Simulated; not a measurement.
# K2YCuF6: symmetry broken, then relaxed, part 3 of 4

Aim: for K2YCuF6, relax the cell and break the symmetry and see whether a relaxation comes back.

DFT PBE, scalar-relativistic, plane waves, PAW.

## (10) Single point of the disturbed structure

The input, input.yaml:

```yaml
crystal:
  lattice:
    - [0.0, 4.4216843126, 4.4216843126]
    - [4.4216843126, 0.0, 4.4216843126]
    - [4.4216843126, 4.4216843126, 0.0]
  atoms:
    - { symbol: K, position: [0.7395736712, 0.7671707835, 0.752277855] }
    - { symbol: K, position: [0.2516950356, 0.2439727873, 0.2496805262] }
    - { symbol: "Y", position: [0.5126243676, 0.5032393448, 0.4895294364] }
    - { symbol: Cu, position: [0.0008475852, 0.0008515345, -0.003368004] }
    - { symbol: F, position: [0.744110817, 0.257485457, 0.2469699622] }
    - { symbol: F, position: [0.244935152, 0.2625091459, 0.746106659] }
    - { symbol: F, position: [0.2454623576, 0.7347291153, 0.759067826] }
    - { symbol: F, position: [0.2503896997, 0.7429975022, 0.2635675914] }
    - { symbol: F, position: [0.7529293, 0.2466479626, 0.7360520376] }
    - { symbol: F, position: [0.7574320141, 0.740396367, 0.2601161102] }
basis:
  ecutwfc: 420
kpoints:
  mp_grid: { grid: [6, 6, 6] }
hamiltonian:
  xc: pbe
scf:
  occupations: { method: gaussian, width: 0.05 }
output:
  forces: true
  stress: true
  eigenvalues: true
```

On the command line:

```bash
> dft run input.yaml --threads 2 --pin off --max-ram 5120MiB --backend cpu --events-out ev --progress --plain --runs-dir out
```

The program printed (excerpt; [...] marks lines left out):

```text
Warning: RAYON_NUM_THREADS=2 ignored (pool sized by the plan → 2); use --threads N
[...]
Pseudopotentials: kind: paw
Pseudopotential: K, paw, valence charge 9, recommended cutoff 420 eV (normal), K.paw
Pseudopotential: Y, paw, valence charge 11, recommended cutoff 420 eV (normal), Y.paw
Pseudopotential: Cu, paw, valence charge 19, recommended cutoff 420 eV (normal), Cu.paw
Pseudopotential: F, paw, valence charge 7, recommended cutoff 420 eV (normal), F.paw
[...]
  atom   5  F      0.11190938    -0.01178386    -0.01351542
  atom   6  F     -0.13901108     0.12894644     0.41136400
  atom   7  F     -0.38161681     0.04630275     0.16393894
  atom   8  F     -0.00570845     0.03904175     0.18952225
[...]
--- Stress (GPa, compression-positive) ---
       -0.711309       0.003807       0.378052
        0.003807       0.369493      -0.448191
        0.378052      -0.448191      -0.575192
  P = ⅓ Tr σ = -0.3057 GPa (-3.057 kbar)
--- Band table (eV; the first three rows and the last of 112) ---
[...]
```

Wall time 1.8 min (2 threads of Intel Xeon at 2.50GHz (Skylake/Cascade Lake), shared host); peak memory 0.99 GiB.

## (11) Variant: xc_grid 2, dispersion d3bj

Edit input.yaml of step 10 so:

```diff
@@ -18,2 +18,3 @@
   ecutwfc: 420
+  xc_grid: 2
 kpoints:
@@ -22,2 +23,3 @@
   xc: pbe
+  dispersion: d3bj
 scf:
@@ -26,3 +28,3 @@
   forces: true
+  eigenvalues: true
   stress: true
-  eigenvalues: true
```

On the command line:

```bash
> dft run input.yaml --threads 2 --pin off --max-ram 5120MiB --backend cpu --events-out ev --progress --plain --runs-dir out
```

The program printed (excerpt; [...] marks lines left out):

```text
Warning: RAYON_NUM_THREADS=2 ignored (pool sized by the plan → 2); use --threads N
[...]
Pseudopotentials: kind: paw
Pseudopotential: K, paw, valence charge 9, recommended cutoff 420 eV (normal), K.paw
Pseudopotential: Y, paw, valence charge 11, recommended cutoff 420 eV (normal), Y.paw
Pseudopotential: Cu, paw, valence charge 19, recommended cutoff 420 eV (normal), Cu.paw
Pseudopotential: F, paw, valence charge 7, recommended cutoff 420 eV (normal), F.paw
[...]
  atom   5  F      0.11007391    -0.01190124    -0.01348764
  atom   6  F     -0.13865590     0.12843218     0.40956682
  atom   7  F     -0.38002595     0.04638130     0.16371530
  atom   8  F     -0.00552678     0.03741743     0.18888799
[...]
--- Stress (GPa, compression-positive) ---
       -1.957928       0.004057       0.377945
        0.004057      -0.876951      -0.448285
        0.377945      -0.448284      -1.821331
  P = ⅓ Tr σ = -1.5521 GPa (-15.521 kbar)
--- Band table (eV; the first three rows and the last of 112) ---
[...]
```

Wall time 1.7 min (2 threads of Intel Xeon at 2.50GHz (Skylake/Cascade Lake), shared host); peak memory 1 GiB.

```
    run     ending                                     energy change  pressure (GPa)  gap (eV)  force (eV/Å)  cycles     time
step 10  converged                                                 0            -0.3      0.58          1.10       9  1.8 min
variant  converged  -139.2 meV/atom (offset of the dispersion model)            -1.6      0.58          1.10       9  1.7 min
```

Changing the dispersion term moves the energy by -139.2 meV/atom, and the pressure goes from -0.3 to -1.6 GPa. The dispersion term adds attraction between atoms and pulls the pressure down.

(Part 3 of 4 ends here.)
